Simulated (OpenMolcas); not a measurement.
# Re⁵⁺ among point charges: CASSCF and CASPT2 levels and susceptibility

Aim: the splitting of the states of Re⁵⁺ in the field of 6 point charges, its lowest levels with spin-orbit coupling and its magnetic susceptibility.

Program: OpenMolcas 26.06. Level of theory: state-averaged CASSCF and CASPT2, spin-orbit coupling by RASSI with atomic mean-field integrals. These are calculated values, not measurements, unless marked.

## Step 1: What is computed

| Quantity | Value |
| --- | --- |
| Species | Re⁵⁺ (rhenium, Z = 75, 70 electrons) |
| Basis | ANO-RCC-VTZP [8s7p5d3f2g1h], 104 functions |
| Scalar Hamiltonian | DKH2, point nucleus |
| Inactive shells | 1s 2s 2p 3s 3p 3d 4s 4p 4d 4f 5s 5p |
| Active space | 2 electrons in 5 orbitals (5d) |
| Some configurations of this space | 5d2 |
| Orbitals | optimised for each spin and parity, averaged over all roots |

The outer shells:

5d2
```
5d [↑ ][↑ ][  ][  ][  ]
```

The ion sits among 6 point charges of -0.85 e arranged as a trigonal antiprism (D3d), 2.08 Å from the ion, with a polar angle of 54.2° against the regular 54.74°.

The work runs as a chain of OpenMolcas steps in one folder; each step below is one input file. Labels, J, g values, rates, χT and fits are worked out afterwards by a script from the matrices that RASSI stores. The input lists half of the charges; inversion (Group=XYZ) makes the rest.

## Step 2: GATEWAY and SEWARD: basis and integrals

File a.inp:

```
&GATEWAY
Coord
1

Re 0.0 0.0 0.0
Basis=ANO-RCC-VTZP
Group=XYZ
NoMove
AngMom=0.0 0.0 0.0
AMFI
XField
3 Angstrom 0
0.000000 1.686763 1.217058 -0.850000
1.460780 -0.843382 1.217058 -0.850000
1.460780 0.843382 -1.217058 -0.850000
&SEWARD
```

The log of the run:

```text
Basis set label: RE.ANO-RCC...8S7P5D3F2G1H.

      Electronic valence basis set:
      ------------------
      Associated Effective Charge  75.000000 au
      Associated Actual Charge     75.000000 au
      Nuclear Model: Point charge

      Shell  nPrim  nBasis  Cartesian Spherical Contaminant
         s      24       8        X
         p      21       7        X
         d      15       5                 X
         f      11       3                 X
         g       4       2                 X
         h       2       1                 X
                  Relativistic Douglas-Kroll-Hess integrals:
                    - DKH order of Hamiltonian: 2
                    - DKH order of Properties : 0
                  Atomic mean-field integrals
```

## Step 3: CASSCF: triplets of even parity, 10 roots

File a.inp:

```
&RASSCF
FileOrb=start.orb
Symmetry=1
Spin=3
nActEl=2 0 0
Inactive=15 19
Ras2=5 0
CIRoot=10 10 1
SDav=10
CIMx=300
Iter=120 100
PrWF=0.3
OrbListing=Nothing
MaxOrb=0
>>> COPY $Project.JobIph JOB001
```

start.orb holds the contracted functions of the basis, ordered by shell, or the orbitals of the step before.

The log of the run:

```text
Wave function specifications:
      -----------------------------

      Number of closed shell electrons          68
      Number of electrons in active shells       2
      Max number of holes in RAS1 space          0
      Max nr of electrons in RAS3 space          0
      Number of inactive orbitals               34
      Number of active orbitals                  5
      Number of secondary orbitals              65
      Spin quantum number                      1.0
      State symmetry                             1
Orbital specifications:
      -----------------------

      Symmetry species                           1   2
                                                ag  au
      Frozen orbitals                            0   0
      Inactive orbitals                         15  19
      Active orbitals                            5   0
      RAS1 orbitals                              0   0
      RAS2 orbitals                              5   0
      RAS3 orbitals                              0   0
      Secondary orbitals                        31  34
      Deleted orbitals                           0   0
      Number of basis functions                 51  53
      Number of CSFs                            10
      Number of root(s) required                10
      Iter CI   SX   CI       RASSCF       Energy    max ROT     max BLB   max BLB  Level Ln srch  Step   QN
          iter iter root      energy       change     param      element    value   shift minimum  type update
 Nr of preliminary CI iterations:   1
      Total energies have been shifted. Add               -16000.00 au
        1   1   12    0  -677.61848311    0.00E+00   2.61E-01*  19  22 2  3.41E-01*  0.03   0.00    SX    NO
        2   1   11    0  -677.87209250   -2.54E-01* -1.93E-02   16  35 2 -2.23E-01*  0.09   0.00    SX    NO
        3   1   11    0  -677.87852154   -6.43E-03*  1.69E-02   11  30 2  1.98E-01*  0.05   0.00    SX    NO
        4   1   11    0  -677.88250550   -3.98E-03*  1.55E-02   16  35 2 -1.79E-01*  0.09   0.00    SX    NO
        5   1   10    0  -677.88574034   -3.23E-03*  6.99E-03   16  35 2  1.66E-01*  0.05   0.52    LS   YES
        6   1    8    0  -677.90240647   -1.67E-02* -4.61E-04   11  30 2  9.65E-03*  0.07   1.06    QN   YES
        7   1    5    0  -677.90246041   -5.39E-05* -1.50E-05   15  23 1 -1.36E-04*  0.07   0.99    QN   YES
        8   1    4    0  -677.90246042   -9.90E-09  -2.05E-06   15  23 1 -1.54E-05   0.07   1.11    QN   YES
      Convergence after  8 iterations
        9   1    4    0  -677.90246042   -1.78E-10  -2.05E-06   10  29 2  7.83E-07   0.07   1.11    QN   YES
      Natural orbitals and occupation numbers for root  1
      sym 1:   0.995133   0.995133  -0.000000   0.004867   0.004867
      Natural orbitals and occupation numbers for root  2
      sym 1:   0.030138  -0.000000   0.969862   0.030138   0.969862
      Natural orbitals and occupation numbers for root  3
      sym 1:   0.969850  -0.000000   0.969850   0.030150   0.030150
::    RASSCF root number  1 Total energy: -16677.93162659
::    RASSCF root number  2 Total energy: -16677.93156982
::    RASSCF root number  3 Total energy: -16677.93156981
::    RASSCF root number  4 Total energy: -16677.91721378
::    RASSCF root number  5 Total energy: -16677.91670508
::    RASSCF root number  6 Total energy: -16677.91670508
::    RASSCF root number  7 Total energy: -16677.89922702
::    RASSCF root number  8 Total energy: -16677.86102397
::    RASSCF root number  9 Total energy: -16677.85948155
::    RASSCF root number 10 Total energy: -16677.85948152
```

## Step 4: CASSCF: singlets of even parity, 15 roots

File a.inp:

```
&RASSCF
FileOrb=start.orb
Symmetry=1
Spin=1
nActEl=2 0 0
Inactive=15 19
Ras2=5 0
CIRoot=15 15 1
SDav=15
CIMx=300
Iter=120 100
PrWF=0.3
OrbListing=Nothing
MaxOrb=0
>>> COPY $Project.JobIph JOB002
```

The log of the run:

```text
Wave function specifications:
      -----------------------------

      Number of closed shell electrons          68
      Number of electrons in active shells       2
      Max number of holes in RAS1 space          0
      Max nr of electrons in RAS3 space          0
      Number of inactive orbitals               34
      Number of active orbitals                  5
      Number of secondary orbitals              65
      Spin quantum number                      0.0
      State symmetry                             1
Orbital specifications:
      -----------------------

      Symmetry species                           1   2
                                                ag  au
      Frozen orbitals                            0   0
      Inactive orbitals                         15  19
      Active orbitals                            5   0
      RAS1 orbitals                              0   0
      RAS2 orbitals                              5   0
      RAS3 orbitals                              0   0
      Secondary orbitals                        31  34
      Deleted orbitals                           0   0
      Number of basis functions                 51  53
      Number of CSFs                            15
      Number of root(s) required                15
      Iter CI   SX   CI       RASSCF       Energy    max ROT     max BLB   max BLB  Level Ln srch  Step   QN
          iter iter root      energy       change     param      element    value   shift minimum  type update
 Nr of preliminary CI iterations:   1
      Total energies have been shifted. Add               -16000.00 au
        1   1    9    0  -677.84072889    0.00E+00  -7.32E-03   19  27 1 -3.34E-03*  0.07   0.00    SX    NO
        2   1    7    0  -677.84091062   -1.82E-04*  6.95E-04   17  23 2 -2.11E-03*  0.07   0.00    SX    NO
        3   1    7    0  -677.84091323   -2.62E-06*  2.15E-04   11  35 2 -1.61E-03*  0.07   0.00    SX    NO
        4   1    7    0  -677.84091349   -2.61E-07*  1.25E-04   11  35 2  1.49E-03*  0.07   0.00    SX    NO
        5   1    7    0  -677.84091369   -1.94E-07* -5.99E-05   11  35 2 -1.38E-03*  0.07   0.52    LS   YES
        6   1    5    0  -677.84091486   -1.17E-06*  3.05E-06   17  23 2 -9.72E-06   0.07   1.00    QN   YES
        7   1    3    0  -677.84091486   -1.20E-10   6.13E-07    7  27 2 -1.01E-06   0.07   1.00    QN   YES
      Convergence after  7 iterations
        8   1    3    0  -677.84091486   -4.00E-11   6.13E-07   11  42 2 -7.36E-08   0.07   1.00    QN   YES
      Natural orbitals and occupation numbers for root  1
      sym 1:   0.921277   0.043923   0.043928   0.495427   0.495444
      Natural orbitals and occupation numbers for root  2
      sym 1:   0.803325   0.803268   0.000000   0.196676   0.196731
      Natural orbitals and occupation numbers for root  3
      sym 1:   0.688984   0.013897   0.103651   0.888395   0.305072
::    RASSCF root number  1 Total energy: -16677.87451524
::    RASSCF root number  2 Total energy: -16677.87400565
::    RASSCF root number  3 Total energy: -16677.87400565
::    RASSCF root number  4 Total energy: -16677.87134245
::    RASSCF root number  5 Total energy: -16677.87134243
::    RASSCF root number  6 Total energy: -16677.84365893
::    RASSCF root number  7 Total energy: -16677.84365892
::    RASSCF root number  8 Total energy: -16677.84280194
::    RASSCF root number  9 Total energy: -16677.83677188
::    RASSCF root number 10 Total energy: -16677.83615406
::    RASSCF root number 11 Total energy: -16677.83615403
::    RASSCF root number 12 Total energy: -16677.83569785
::    RASSCF root number 13 Total energy: -16677.82904378
::    RASSCF root number 14 Total energy: -16677.82904377
::    RASSCF root number 15 Total energy: -16677.71552631
```

## Step 5: RASSI: spin-orbit coupling between the states

File a.inp:

```
&RASSI
NrOfJobIphs=2 10 15
1 2 3 4 5 6 7 8 9 10
1 2 3 4 5 6 7 8 9 10 11 12 13 14 15
IphNames
JOB001
JOB002
EJob
SpinOrbit
DIPRint=1.0
SOCoupling=1000.0
Subsets=2
Property=9
'ANGMOM' 1 'ANGMOM' 2 'ANGMOM' 3 'MLTPL  1' 1 'MLTPL  1' 2 'MLTPL  1' 3
'AMFI' 1 'AMFI' 2 'AMFI' 3
SOProperty=3
'ANGMOM' 1 'ANGMOM' 2 'ANGMOM' 3
```

The log of the run:

```text
SPIN-FREE ENERGIES:
  (Shifted by EMIN (a.u.) =     -16677.9316265865)

 SF State       Relative EMIN(au)   Rel lowest level(eV)    D:o, cm**(-1)      L_eff

     1             0.0000000000        0.0000000000              0.0000         3.0
     2             0.0000567698        0.0015447853             12.4595         3.0
     3             0.0000567748        0.0015449211             12.4606         3.0
     4             0.0144128059        0.3921924276           3163.2453         3.0
     5             0.0149215024        0.4060347643           3274.8912         3.0
     6             0.0149215061        0.4060348663           3274.8921         3.0
     7             0.0323995682        0.8816371655           7110.8833         3.0
    11             0.0571113443        1.5540788484          12534.4912         2.2
    12             0.0576209318        1.5679454309          12646.3328         2.3
    13             0.0576209407        1.5679456727          12646.3347         2.3
    14             0.0602841378        1.6404149589          13230.8389         2.6
    15             0.0602841583        1.6404155163          13230.8434         2.6
     8             0.0706026133        1.9211949793          15495.4825         1.0
     9             0.0721450395        1.9631665355          15834.0059         1.0
    10             0.0721450682        1.9631673173          15834.0123         1.0
    16             0.0879676541        2.3937218127          19306.6685         3.8
    17             0.0879676621        2.3937220303          19306.6702         3.8
    18             0.0888246495        2.4170418461          19494.7572         3.9
    19             0.0948547091        2.5811281276          20818.2023         4.0
    20             0.0954725222        2.5979396787          20953.7966         4.0
    21             0.0954725547        2.5979405630          20953.8038         4.0
    22             0.0959287367        2.6103539066          21053.9241         3.9
    23             0.1025828106        2.7914204819          22514.3245         3.6
    24             0.1025828177        2.7914206757          22514.3261         3.6
    25             0.2161002791        5.8803881620          47428.5291         0.3
     Dipole printing threshold changed to   1.00000000E+00
Eigenvalues of complex Hamiltonian:
   -----------------------------------
  (Shifted by EMIN (a.u.) =     -16677.9316265865)

 SO State       Relative EMIN(au)   Rel lowest level(eV)    D:o, cm**(-1)     J-value

     1            -0.0393680307        0.0000000000              0.0000         1.6
     2            -0.0393680258        0.0000001335              0.0011         1.6
     3            -0.0352417474        0.1122818907            905.6145         1.5
     4            -0.0352417435        0.1122819963            905.6154         1.5
     5            -0.0349749687        0.1195413073            964.1657         2.0
     6            -0.0017547861        1.0235085290           8255.1530         2.5
     7            -0.0017547838        1.0235085891           8255.1535         2.5
     8            -0.0016423167        1.0265689756           8279.8372         2.2
     9             0.0024555985        1.1380789304           9179.2256         1.6
    10             0.0028113533        1.1477595104           9257.3048         2.7
    11             0.0028113544        1.1477595395           9257.3050         2.7
    12             0.0056473875        1.2249319313           9879.7423         2.4
    13             0.0208707054        1.6391795170          13220.8744         2.9
    14             0.0292249414        1.8665098572          15054.4173         2.8
    15             0.0295589312        1.8755981831          15127.7196         3.2
    16             0.0295589411        1.8755984537          15127.7217         3.2
    17             0.0322692183        1.9493488532          15722.5588         3.2
    18             0.0322692268        1.9493490848          15722.5607         3.2
    19             0.0434275025        2.2529812354          18171.5191         1.9
    20             0.0434504573        2.2536058668          18176.5571         2.9
    21             0.0434504607        2.2536059597          18176.5579         2.9
    22             0.0440241574        2.2692170415          18302.4698         3.1
    23             0.0479570688        2.3762370134          19165.6440         1.8
    24             0.0479570842        2.3762374316          19165.6474         1.8
    25             0.0490188272        2.4051289301          19398.6731         2.1
    26             0.0497143480        2.4240550148          19551.3222         1.3
    27             0.0497143509        2.4240550937          19551.3229         1.3
    28             0.0624678985        2.7710968040          22350.4030         0.8
    29             0.0624679128        2.7710971932          22350.4062         0.8
    30             0.0632140503        2.7914006297          22514.1644         1.1
    31             0.0912446601        3.5541523789          28666.1722         2.1
    32             0.0912446692        3.5541526267          28666.1742         2.1
    33             0.0925817338        3.5905360090          28959.6259         3.3
    34             0.0936877849        3.6206331920          29202.3761         2.8
    35             0.0936878033        3.6206336926          29202.3801         2.8
    36             0.0999467830        3.7909492063          30576.0674         2.9
    37             0.1004779738        3.8054036456          30692.6503         3.3
    38             0.1004779991        3.8054043318          30692.6558         3.3
    39             0.1007938626        3.8139994153          30761.9799         3.2
    40             0.1023844328        3.8572810371          31111.0697         2.5
    41             0.1034239929        3.8855689091          31339.2268         2.0
Weights of the five most important spin-orbit-free states for each spin-orbit state.

 SO State  Total energy (au)           Spin-free states, spin, and weights
 -------------------------------------------------------------------------------------------------------
    1        -0.039368       2 1.0  0.3350    1 1.0  0.2264    6 1.0  0.1224    3 1.0  0.1125    4 1.0  0.0867
    2        -0.039368       3 1.0  0.3350    1 1.0  0.2264    5 1.0  0.1224    2 1.0  0.1126    4 1.0  0.0867
    3        -0.035242       3 1.0  0.2522    2 1.0  0.1690    5 1.0  0.1633    4 1.0  0.1628   13 0.0  0.0849
    4        -0.035242       2 1.0  0.2523    3 1.0  0.1691    6 1.0  0.1633    4 1.0  0.1628   12 0.0  0.0849
    5        -0.034975       1 1.0  0.3330    5 1.0  0.1667    6 1.0  0.1667   11 0.0  0.0895    7 1.0  0.0810
    6        -0.001755       3 1.0  0.3099    1 1.0  0.2959    5 1.0  0.1940    6 1.0  0.1311    4 1.0  0.0672
    7        -0.001755       2 1.0  0.3099    1 1.0  0.2959    6 1.0  0.1940    5 1.0  0.1311    4 1.0  0.0672
    8        -0.001642       2 1.0  0.2942    3 1.0  0.2942    4 1.0  0.2931    5 1.0  0.0583    6 1.0  0.0583
    9         0.002456       1 1.0  0.3073    7 1.0  0.2402    6 1.0  0.1346    5 1.0  0.1346    3 1.0  0.0810
   10         0.002811       7 1.0  0.2414    2 1.0  0.2249    3 1.0  0.1519    6 1.0  0.1436    4 1.0  0.1376
   11         0.002811       7 1.0  0.2414    3 1.0  0.2248    2 1.0  0.1519    5 1.0  0.1436    4 1.0  0.1376
   12         0.005647       5 1.0  0.3458    6 1.0  0.3458    4 1.0  0.3080    2 1.0  0.0002    3 1.0  0.0002
```

These steps took 10 s in all on 1 thread, shared host.

Spin-free states, with their symmetry labels:

| state | degeneracy | E (cm-1) | free-ion L (%) |
| --- | --- | --- | --- |
| 3A2 | 1 | 0 | F (99) |
| 3E | 2 | 12 | F (99) |
| 3A1 | 1 | 3163 | F (100) |
| 3E | 2 | 3275 | F (100) |
| 3A2 | 1 | 7111 | F (100) |
| 1A1 | 1 | 12534 | D (92) |
| 1E | 2 | 12646 | D (90) |
| 1E | 2 | 13231 | D (77) |
| 3A2 | 1 | 15495 | P (99) |
| 3E | 2 | 15834 | P (99) |
| 1E | 2 | 19307 | G (90) |
| 1A1 | 1 | 19495 | G (92) |
| 1A2 | 1 | 20818 | G (100) |
| 1E | 2 | 20954 | G (100) |
| 1A1 | 1 | 21054 | G (98) |
| 1E | 2 | 22514 | G (77) |
| 1A1 | 1 | 47429 | S (98) |

With spin-orbit coupling:

```
E (cm-1)  Degeneracy  Label  2S+1               g
     0.0           2      E     3  0.00 0.00 0.06
   905.6           2      E     3  0.00 0.00 1.73
   964.2           1     A1     3                
    8255           2      E     3  0.00 0.00 2.60
    8280           1     A2     3                
    9179           1     A1     3                
    9257           2      E     3  0.00 0.00 1.40
    9880           1     A2     3                
   13221           1     A1     3                
   15054           1     A2     3                
   15128           2      E     3  0.00 0.00 1.20
   15723           2      E     3  0.00 0.00 0.43
   18172           1     A1     3                
   18177           2      E     3  0.00 0.00 5.86
   18302           1     A1     3                
   19166           2      E     1  0.00 0.00 0.86
   19399           1     A1     1                
   19551           2      E     1  0.00 0.00 2.86
   22350           2      E     3  0.00 0.00 2.92
   22514           1     A2     3                
   28666           2      E     1  0.00 0.00 5.31
   28960           1     A1     1                
   29202           2      E     1  0.00 0.00 1.83
   30576           1     A2     1
```

Principal g values are given for doublets only; a zero marks a field direction without first-order Zeeman splitting.

Powder χT (cm³ K/mol): 0.00 at 2 K, 0.00 at 5 K, 0.00 at 10 K, 0.01 at 20 K, 0.02 at 50 K, 0.04 at 100 K, 0.06 at 150 K, 0.09 at 200 K, 0.11 at 250 K, 0.13 at 300 K.

(Continued in part 2 of 2.)
